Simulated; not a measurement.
# WCl (doublet): wave-function methods side by side at distance W1–Cl2 = 2.693 Å, def2-SVP

Aim: climb from Hartree-Fock through coupled cluster and multireference methods for WCl (doublet) at one geometry and basis, and see what each rung misses.

Method: def2-SVP, core rule «outside noble gas», up to 9 orbitals frozen; program: unnamed code, Gaussian basis.

Plan: UHF; CCSD(T) on ROHF; CISD; CCSDT(Q) on ROHF; CCSDT(Q) on UHF; CASSCF and MRCISD+Q, 3 electrons in 3 orbitals; CASSCF and NEVPT2, 3 electrons in 3 orbitals; CASSCF and MRCISD+Q, 13 electrons in 10 orbitals; CASSCF and NEVPT2, 13 electrons in 10 orbitals.

49 further runs of the same task are left out: 17 for a known fault of the program, 1 for a mislabelled method, 24 that didn't finish, 7 set aside as unsound or not needed.

### Step 1. What is computed

The geometry derives from a PBE0/def2-TZVP stationary point (not a proven minimum). One bond is set to the value named and the two fragments are kept rigid. No spin-orbit coupling is included. Elements past krypton take def2 core potentials.

2 atoms, charge 0, spin multiplicity 2.

Atoms are counted from 1 here; the program's logs count them from 0.

Bond lengths: W1–Cl2 2.693 Å.

In the tables R marks a restricted open-shell determinant and U an unrestricted one; 'pair' is the active space of 3 electrons in 3 orbitals; 'valence' is the active space of 13 electrons in 10 orbitals; energies count from the table's Hartree-Fock row.

### Step 2. UHF

The input, in.yaml:

```yaml
crystal:
  periodic: [false, false, false]
  atoms:
    - {symbol: W, position_ang: [0.000000, 0.000000, 0.000000]}
    - {symbol: Cl, position_ang: [0.000000, 0.000000, 2.693000]}
basis:
  gaussian: {orbitals: def2-SVP}
magnetization: {spin_polarized: true, initial_magnetization: 1}
hamiltonian: {xc: hf}
output: {orbitals: {seedname: orbitals}}
```

Command:

```console
> dft run in.yaml --threads 1 --pin off --events-out ev --progress --plain --max-ram 2393MiB
```

Standard output, cut to the lines that bear on the results:

```text
Functional definition: HF
  name "HF"
  cite "Fock, Z. Phys. 61, 126 (1930) doi:10.1007/BF01340294"
  parent pbe
[...]
475 factors; integrals over basis functions are off by at most 7.8e-4 eV
[...]
mean field -14303.98502153 eV, -525.6617539521 hartree, gradient 2.1e-6 eV, S^2 2.679387; 21 other end points of the search recorded, 0 dependent functions left out
reference -14303.98502153 eV, -525.6617539521 hartree; 16, 15 occupied and 34, 35 virtual orbitals, 475 factors
Total energy: -14303.98502153 eV, -525.6617539521 hartree
```

It took 7 s on 1 thread of Arm Neoverse V2, shared host.

From the report: ⟨S²⟩ of the determinant 2.679 (pure doublet: 0.75). The determinant is far from a pure spin state, so its energy mixes those of several spin states (harmless only where they are near-degenerate, as at dissociation).

### Step 3. CCSD(T) on ROHF

The input, in.yaml:

```yaml
crystal:
  periodic: [false, false, false]
  atoms:
    - {symbol: W, position_ang: [0.000000, 0.000000, 0.000000]}
    - {symbol: Cl, position_ang: [0.000000, 0.000000, 2.693000]}
basis:
  gaussian: {orbitals: def2-SVP}
magnetization: {spin_polarized: false, initial_magnetization: 1}
correlation: {method: ccsd_t, electrons: outside_noble_gas}
```

The command is unchanged.

Standard output, cut to the lines that bear on the results:

```text
Functional definition: HF
  name "HF"
  cite "Fock, Z. Phys. 61, 126 (1930) doi:10.1007/BF01340294"
  parent pbe
[...]
475 factors; integrals over basis functions are off by at most 7.8e-4 eV
[...]
mean field -14302.35348998 eV, -525.6017962733 hartree, gradient 1.5e-6 eV, S^2 0.750000; 46 other end points of the search recorded, 0 dependent functions left out
[...]
determinant -14302.35348998 eV, -525.6017962733 hartree, with singles and doubles -14309.19697473 eV, -525.8532896994 hartree
determinant -14302.29479064 eV, -525.5996391123 hartree, with singles and doubles -14309.18029054 eV, -525.8526765664 hartree
determinant -14302.27910787 eV, -525.5990627814 hartree, with singles and doubles -14309.14073183 eV, -525.8512228107 hartree
determinant -14302.22993879 eV, -525.5972558508 hartree, with singles and doubles -14309.12709680 eV, -525.8507217326 hartree
[...]
determinant -14302.14365629 eV, -525.5940850277 hartree, with no singles and doubles
determinant -14301.99765307 eV, -525.5887195083 hartree, with singles and doubles -14308.76969956 eV, -525.8375876264 hartree
determinant -14301.56223367 eV, -525.5727181402 hartree, with singles and doubles -14308.83945269 eV, -525.8401510065 hartree
[...]
unrestricted determinant -14303.98502153 eV, -525.6617539521 hartree, S^2 2.6794
9 core orbitals not correlated: weight in the atoms' cores, before any rotation towards them, 1.000 or more for the frozen orbitals, at most 0.000 for the correlated occupied ones
reference -14302.14967651 eV, -525.5943062664 hartree; 7, 6 occupied and 34, 35 virtual orbitals, 475 factors
second order -6.04428187 eV of doubles, -0.01120230 eV of singles
cycle   1  -7.08207570 eV  change    8.1e-6 eV  update   2.1e-5
[...]
cycle   4  -7.08207327 eV  change    2.1e-6 eV  update   7.3e-6
perturbative correction -0.37847706 eV, -0.0139087754 hartree
Total energy: -14309.61022683 eV, -525.8684764340 hartree
```

Run time: 2.1 min. Hardware: 1 thread of Arm Neoverse V2, shared host.

From the report: correlation -7.4606 eV; T1 0.036; largest double amplitude 0.14.

### Step 4. CISD

Edit in.yaml of step 3 so:

```diff
@@ -8,2 +8,2 @@
 magnetization: {spin_polarized: false, initial_magnetization: 1}
-correlation: {method: ccsd_t, electrons: outside_noble_gas}
+correlation: {active_space: {ras: {orbitals: [6, 1, 34], electrons: 13, max_holes: 2, max_particles: 2}, fixed_orbitals: true}}
```

The command is unchanged.

Standard output, cut to the lines that bear on the results:

```text
Functional definition: HF
  name "HF"
  cite "Fock, Z. Phys. 61, 126 (1930) doi:10.1007/BF01340294"
  parent pbe
[...]
475 factors; integrals over basis functions are off by at most 7.8e-4 eV
[...]
mean field -14302.35348998 eV, -525.6017962733 hartree, gradient 1.5e-6 eV, S^2 0.750000; 28 other end points of the search recorded, 0 dependent functions left out
reference -14302.35348998 eV, -525.6017962733 hartree; 16, 15 occupied and 34, 35 virtual orbitals, 475 factors
state -14308.50973125 eV, -525.8280339671 hartree
Total energy: -14308.50973125 eV, -525.8280339671 hartree
```

It took 9 s on 1 thread of Arm Neoverse V2, shared host.

From the report: 54,867 determinants.

### Step 5. CCSDT(Q) on ROHF

Edit in.yaml of step 4 so:

```diff
@@ -8,2 +8,2 @@
 magnetization: {spin_polarized: false, initial_magnetization: 1}
-correlation: {active_space: {ras: {orbitals: [6, 1, 34], electrons: 13, max_holes: 2, max_particles: 2}, fixed_orbitals: true}}
+correlation: {method: ccsdt_q, electrons: outside_noble_gas}
```

Same command.

Standard output:

```text
Functional definition: HF
  name "HF"
  cite "Fock, Z. Phys. 61, 126 (1930) doi:10.1007/BF01340294"
  parent pbe
  exchange = exact_x
  correlation = 0
851 factors; integrals over basis functions are off by at most 1.6e-7 eV
mean field evaluation 1: about -14298.4839 eV, gradient 2.3e1 eV
mean field evaluation 2: about -14298.4880 eV, gradient 2.3e1 eV
mean field evaluation 4: about -14300.9537 eV, gradient 2.7e0 eV
mean field evaluation 8: about -14301.1908 eV, gradient 1.0e0 eV
mean field evaluation 16: about -14301.4510 eV, gradient 5.3e0 eV
mean field evaluation 32: about -14302.3536 eV, gradient 4.9e-3 eV
mean field evaluation 64: about -14299.6558 eV, gradient 2.0e1 eV
mean field evaluation 96: about -14302.3533 eV, gradient 2.1e-1 eV
mean field evaluation 128: about -14301.5464 eV, gradient 1.8e-6 eV
mean field evaluation 160: about -14302.2300 eV, gradient 1.8e-6 eV
mean field evaluation 192: about -14301.9996 eV, gradient 8.8e-2 eV
mean field evaluation 224: about -14302.2774 eV, gradient 1.4e-1 eV
mean field evaluation 256: about -14302.0229 eV, gradient 6.4e-1 eV
mean field evaluation 288: about -14302.2987 eV, gradient 5.8e-2 eV
mean field evaluation 320: about -14302.0602 eV, gradient 4.1e0 eV
mean field evaluation 352: about -14302.3519 eV, gradient 2.0e-1 eV
mean field evaluation 384: about -14302.0475 eV, gradient 8.6e-1 eV
mean field evaluation 416: about -14300.9994 eV, gradient 5.1e0 eV
mean field evaluation 448: about -14302.2071 eV, gradient 7.2e-4 eV
mean field evaluation 480: about -14302.1433 eV, gradient 3.0e-1 eV
mean field evaluation 512: about -14300.3126 eV, gradient 1.9e1 eV
mean field evaluation 544: about -14301.8281 eV, gradient 1.3e0 eV
mean field evaluation 576: about -14302.1867 eV, gradient 2.7e-2 eV
mean field evaluation 608: about -14302.0908 eV, gradient 4.5e-1 eV
mean field evaluation 640: about -14300.6062 eV, gradient 6.4e-1 eV
mean field evaluation 672: about -14301.2265 eV, gradient 1.7e0 eV
mean field evaluation 704: about -14301.3913 eV, gradient 1.4e0 eV
mean field evaluation 736: about -14301.3534 eV, gradient 7.9e-1 eV
mean field evaluation 768: about -14302.0683 eV, gradient 1.4e0 eV
mean field evaluation 800: about -14302.2792 eV, gradient 4.0e-3 eV
mean field evaluation 832: about -14301.1884 eV, gradient 7.3e-1 eV
mean field evaluation 864: about -14297.1202 eV, gradient 1.0e1 eV
mean field evaluation 896: about -14301.2260 eV, gradient 1.8e-1 eV
mean field evaluation 928: about -14301.2549 eV, gradient 3.7e-1 eV
mean field evaluation 960: about -14301.2416 eV, gradient 3.0e-1 eV
mean field evaluation 992: about -14300.9625 eV, gradient 5.3e0 eV
mean field evaluation 1024: about -14301.3134 eV, gradient 3.6e0 eV
mean field evaluation 1056: about -14301.2504 eV, gradient 3.8e-1 eV
mean field evaluation 1088: about -14301.0489 eV, gradient 6.3e0 eV
mean field evaluation 1120: about -14302.1726 eV, gradient 3.3e-1 eV
mean field evaluation 1152: about -14300.6653 eV, gradient 6.0e-1 eV
mean field evaluation 1184: about -14301.1777 eV, gradient 2.1e0 eV
mean field evaluation 1216: about -14302.2297 eV, gradient 6.6e-2 eV
mean field evaluation 1248: about -14302.0283 eV, gradient 1.6e0 eV
mean field evaluation 1280: about -14302.1875 eV, gradient 4.9e-4 eV
mean field evaluation 1312: about -14301.2663 eV, gradient 2.8e0 eV
mean field evaluation 1344: about -14301.3828 eV, gradient 1.3e-6 eV
mean field evaluation 1376: about -14300.3213 eV, gradient 7.2e-3 eV
mean field evaluation 1408: about -14301.9856 eV, gradient 5.1e-1 eV
mean field evaluation 1440: about -14302.1726 eV, gradient 3.6e-1 eV
mean field evaluation 1472: about -14301.5124 eV, gradient 2.0e0 eV
mean field evaluation 1504: about -14302.2243 eV, gradient 3.0e-1 eV
mean field evaluation 1536: about -14302.1875 eV, gradient 1.1e-2 eV
mean field evaluation 1568: about -14299.5323 eV, gradient 1.1e-3 eV
mean field evaluation 1600: about -14296.3997 eV, gradient 1.3e1 eV
mean field evaluation 1632: about -14301.9968 eV, gradient 2.1e-1 eV
mean field evaluation 1664: about -14300.5703 eV, gradient 1.6e1 eV
mean field evaluation 1696: about -14300.9581 eV, gradient 6.8e0 eV
mean field evaluation 1728: about -14302.1653 eV, gradient 8.2e-1 eV
mean field evaluation 1760: about -14301.5464 eV, gradient 3.2e-2 eV
mean field evaluation 1792: about -14301.6021 eV, gradient 4.1e-2 eV
mean field evaluation 1824: about -14300.9310 eV, gradient 5.5e0 eV
mean field evaluation 1856: about -14301.2335 eV, gradient 4.2e-1 eV
mean field evaluation 1888: about -14301.2341 eV, gradient 2.6e-1 eV
mean field evaluation 1920: about -14301.0396 eV, gradient 1.1e-3 eV
mean field evaluation 1952: about -14300.3378 eV, gradient 1.7e0 eV
mean field evaluation 1984: about -14299.7109 eV, gradient 3.0e-3 eV
mean field evaluation 2016: about -14301.2038 eV, gradient 3.8e-1 eV
mean field evaluation 2048: about -14301.2365 eV, gradient 3.2e-1 eV
mean field evaluation 2080: about -14301.2510 eV, gradient 6.2e-1 eV
mean field evaluation 2112: about -14301.5403 eV, gradient 6.3e-2 eV
mean field -14302.35359205 eV, -525.6018000242 hartree, gradient 2.1e-6 eV, S^2 0.750000; 46 other end points of the search recorded, 0 dependent functions left out
[... 14 lines left out ...]
determinant -14302.35359205 eV, -525.6018000242 hartree, with singles and doubles -14309.19709773 eV, -525.8532942195 hartree
determinant -14302.29488983 eV, -525.5996427575 hartree, with singles and doubles -14309.18041139 eV, -525.8526810078 hartree
determinant -14302.27920979 eV, -525.5990665266 hartree, with singles and doubles -14309.14085420 eV, -525.8512273076 hartree
determinant -14302.23003786 eV, -525.5972594917 hartree, with singles and doubles -14309.12722184 eV, -525.8507263279 hartree
determinant -14302.20705079 eV, -525.5964147323 hartree, with singles and doubles -14309.07733466 eV, -525.8488930079 hartree
determinant -14302.18749005 eV, -525.5956958885 hartree, with singles and doubles -14309.12297000 eV, -525.8505700757 hartree
determinant -14302.14977800 eV, -525.5943099960 hartree, with singles and doubles -14309.18055074 eV, -525.8526861286 hartree
determinant -14302.14375915 eV, -525.5940888075 hartree, with singles and doubles -14309.17642383 eV, -525.8525344677 hartree
determinant -14302.04612254 eV, -525.5905007282 hartree, with singles and doubles -14308.56572088 eV, -525.8300915480 hartree
determinant -14301.99775443 eV, -525.5887232330 hartree, with singles and doubles -14308.67592726 eV, -525.8341415578 hartree
determinant -14301.60225518 eV, -525.5741889039 hartree, with singles and doubles -14308.41561508 eV, -525.8245752616 hartree
determinant -14301.56233304 eV, -525.5727217919 hartree, with singles and doubles -14308.79071321 eV, -525.8383598636 hartree
determinant -14301.54642251 eV, -525.5721370908 hartree, with singles and doubles -14308.64685827 eV, -525.8330732923 hartree
determinant -14301.38278280 eV, -525.5661234424 hartree, with singles and doubles -14308.39929269 eV, -525.8239754249 hartree
determinant -14301.12886453 eV, -525.5567921183 hartree, with singles and doubles -14307.61326940 eV, -525.7950896020 hartree
determinant -14301.03963665 eV, -525.5535130539 hartree, with singles and doubles -14307.78414425 eV, -525.8013691369 hartree
determinant -14300.73008661 eV, -525.5421372997 hartree, with singles and doubles -14307.68210034 eV, -525.7976190922 hartree
determinant -14300.67324112 eV, -525.5400482668 hartree, with singles and doubles -14307.35266115 eV, -525.7855124253 hartree
determinant -14300.56339951 eV, -525.5360116619 hartree, with singles and doubles -14307.72805361 eV, -525.7993078437 hartree
determinant -14300.32129424 eV, -525.5271144575 hartree, with singles and doubles -14307.12901352 eV, -525.7772935264 hartree
determinant -14299.83951138 eV, -525.5094092639 hartree, with singles and doubles -14306.84131906 eV, -525.7667209501 hartree
determinant -14299.75729134 eV, -525.5063877330 hartree, with singles and doubles -14307.42328864 eV, -525.7881079378 hartree
determinant -14299.71091682 eV, -525.5046835009 hartree, with singles and doubles -14306.94449636 eV, -525.7705126459 hartree
determinant -14299.53228312 eV, -525.4981188336 hartree, with singles and doubles -14306.51620107 eV, -525.7547730844 hartree
determinant -14302.35359205 eV, -525.6018000242 hartree, with no singles and doubles
determinant -14302.29488983 eV, -525.5996427575 hartree, with no singles and doubles
determinant -14302.27920979 eV, -525.5990665266 hartree, with singles and doubles -14309.19440252 eV, -525.8531951725 hartree
determinant -14302.23003786 eV, -525.5972594917 hartree, with singles and doubles -14309.16204051 eV, -525.8520058904 hartree
determinant -14302.20705079 eV, -525.5964147323 hartree, with singles and doubles -14309.17395421 eV, -525.8524437106 hartree
determinant -14302.18749005 eV, -525.5956958885 hartree, with no singles and doubles
determinant -14302.14977800 eV, -525.5943099960 hartree, with singles and doubles -14309.23185728 eV, -525.8545716092 hartree
determinant -14302.14375915 eV, -525.5940888075 hartree, with no singles and doubles
determinant -14301.99775443 eV, -525.5887232330 hartree, with singles and doubles -14308.76982258 eV, -525.8375921472 hartree
determinant -14301.56233304 eV, -525.5727217919 hartree, with singles and doubles -14308.83957707 eV, -525.8401555773 hartree
[... 1 line left out ...]
unrestricted determinant -14303.98514280 eV, -525.6617584084 hartree, S^2 2.6794
9 core orbitals not correlated: weight in the atoms' cores, before any rotation towards them, 1.000 or more for the frozen orbitals, at most 0.000 for the correlated occupied ones
[... 1 line left out ...]
second order -6.04432182 eV of doubles, -0.01120220 eV of singles
[... 335 lines left out ...]
the amplitudes didn't converge, or were refused; trying again from the screening CCSD amplitudes
[... 347 lines left out ...]
Error: not converged in 300 cycles: update norm 5.034e-4, energy change 1.002e-4 eV, smallest ratio of the change in the update to the step in singles and doubles: 7.5e-3
```

Run time: 16 min. Hardware: 1 thread of Arm Neoverse V2, shared host; peak memory 1.3 GiB.

The run did not converge; it gives no energy for the table.

### Step 6. CCSDT(Q) on UHF

Edit in.yaml of step 5 so:

```diff
@@ -7,3 +7,3 @@
   gaussian: {orbitals: def2-SVP}
-magnetization: {spin_polarized: false, initial_magnetization: 1}
+magnetization: {spin_polarized: true, initial_magnetization: 1}
 correlation: {method: ccsdt_q, electrons: outside_noble_gas}
```

The command is unchanged.

Standard output, cut to the lines that bear on the results:

```text
Functional definition: HF
  name "HF"
  cite "Fock, Z. Phys. 61, 126 (1930) doi:10.1007/BF01340294"
  parent pbe
[...]
851 factors; integrals over basis functions are off by at most 1.6e-7 eV
[...]
mean field -14303.98514280 eV, -525.6617584084 hartree, gradient 6.1e-10 eV, S^2 2.679394; 83 other end points of the search recorded, 0 dependent functions left out
determinant -14303.98514280 eV, -525.6617584084 hartree, with singles and doubles -14310.44746272 eV, -525.8992442854 hartree
determinant -14303.91293116 eV, -525.6591046798 hartree, with singles and doubles -14310.39317931 eV, -525.8972494066 hartree
determinant -14303.83366959 eV, -525.6561918707 hartree, with singles and doubles -14310.31645216 eV, -525.8944297360 hartree
determinant -14303.71363796 eV, -525.6517807897 hartree, with singles and doubles -14310.27116222 eV, -525.8927653612 hartree
[...]
determinant -14301.55973929 eV, -525.5726264736 hartree, with no singles and doubles
determinant -14301.43711216 eV, -525.5681200097 hartree, with no singles and doubles
9 core orbitals not correlated: weight in the atoms' cores, before any rotation towards them, 0.999 or more for the frozen orbitals, at most 0.000 for the correlated occupied ones
reference -14303.98514280 eV, -525.6617584084 hartree; 7, 6 occupied and 34, 35 virtual orbitals, 851 factors
second order -5.52629786 eV of doubles, -0.00000000 eV of singles
cycle   1  -5.96588465 eV  change   -4.4e-1 eV  update   1.0e-1
[...]
the amplitudes didn't converge, or were refused; trying again from the screening CCSD amplitudes
[...]
cycle  15  -9.55160649 eV  change   -7.5e-8 eV  update   2.4e-8
perturbative correction 2.57959235 eV, 0.0947982704 hartree
WARN: the results are in doubt because among natural orbitals full CI differs from the method by +1.856 eV
WARN: the results are in doubt because a second pair is broken (7.13)
Total energy: -14310.95715694 eV, -525.9179752023 hartree
In doubt: a second pair is broken (7.13)
In doubt: among natural orbitals full CI differs from the method by +1.856 eV
```

It took 15 min on 1 thread of Arm Neoverse V2, shared host; peak memory 0.92 GiB.

From the report: ⟨S²⟩ of the determinant 2.679 (pure doublet: 0.75); correlation -6.9720 eV; T1 0.160; largest double amplitude 1.53. The determinant is far from a pure spin state, so its energy mixes those of several spin states (harmless only where they are near-degenerate, as at dissociation). Mind the lines of doubt at the end of the log.

### Step 7. CASSCF and MRCISD+Q, 3 electrons in 3 orbitals

The input, in.yaml:

```yaml
crystal:
  periodic: [false, false, false]
  atoms:
    - {symbol: W, position_ang: [0.000000, 0.000000, 0.000000]}
    - {symbol: Cl, position_ang: [0.000000, 0.000000, 2.693000]}
basis:
  gaussian: {orbitals: def2-SVP}
magnetization: {spin_polarized: false, initial_magnetization: 1}
correlation: {method: fic_mrcisd_q, electrons: outside_noble_gas, active_space: {window: {electrons: 3, orbitals: 3}}}
```

The command is unchanged.

Standard output, cut to the lines that bear on the results:

```text
Functional definition: HF
  name "HF"
  cite "Fock, Z. Phys. 61, 126 (1930) doi:10.1007/BF01340294"
  parent pbe
[...]
475 factors; integrals over basis functions are off by at most 7.8e-4 eV
[...]
mean field -14302.35348998 eV, -525.6017962733 hartree, gradient 1.5e-6 eV, S^2 0.750000; 28 other end points of the search recorded, 0 dependent functions left out
reference -14302.35348998 eV, -525.6017962733 hartree; 16, 15 occupied and 34, 35 virtual orbitals, 475 factors
state -14302.78136183 eV, -525.6175202738 hartree
contracted CI cycle   1: correlation 0.00000000 eV, 0.0000000000 hartree, residual 2.04e1 eV
contracted CI cycle   2: correlation -5.73246461 eV, -0.2106641888 hartree, residual 2.59e0 eV
contracted CI cycle   3: correlation -5.89699648 eV, -0.2167106235 hartree, residual 1.09e0 eV
[...]
contracted CI cycle   7: correlation -5.89718646 eV, -0.2167176051 hartree, residual 7.37e-2 eV
contracted CI cycle   8: correlation -5.89734418 eV, -0.2167234013 hartree, residual 3.44e-2 eV
contracted CI cycle   9: correlation -5.89737527 eV, -0.2167245436 hartree, residual 1.76e-2 eV
contracted CI cycle  10: correlation -5.89738430 eV, -0.2167248757 hartree, residual 8.62e-3 eV
contracted CI cycle  11: correlation -5.89738633 eV, -0.2167249504 hartree, residual 4.34e-3 eV
contracted CI cycle  12: correlation -5.89738688 eV, -0.2167249705 hartree, residual 2.33e-3 eV
contracted CI cycle  13: correlation -5.89738704 eV, -0.2167249762 hartree, residual 1.30e-3 eV
state -14302.67704235 eV, -525.6136866037 hartree; corrected -14309.29426874 eV, -525.8568651882 hartree
state -14302.78136183 eV, -525.6175202738 hartree; corrected -14309.42364257 eV, -525.8616195886 hartree
the orbitals are reached from a further start. From the first start the search ends at -14302.70356273 eV, -525.6146612098 hartree
Total energy: -14309.42364257 eV, -525.8616195886 hartree
```

It took 18 s on 1 thread of Arm Neoverse V2, shared host.

From the report: 9 determinants; active occupations 1.15, 1.00, 0.85.

(Part 1 of 2 ends here.)
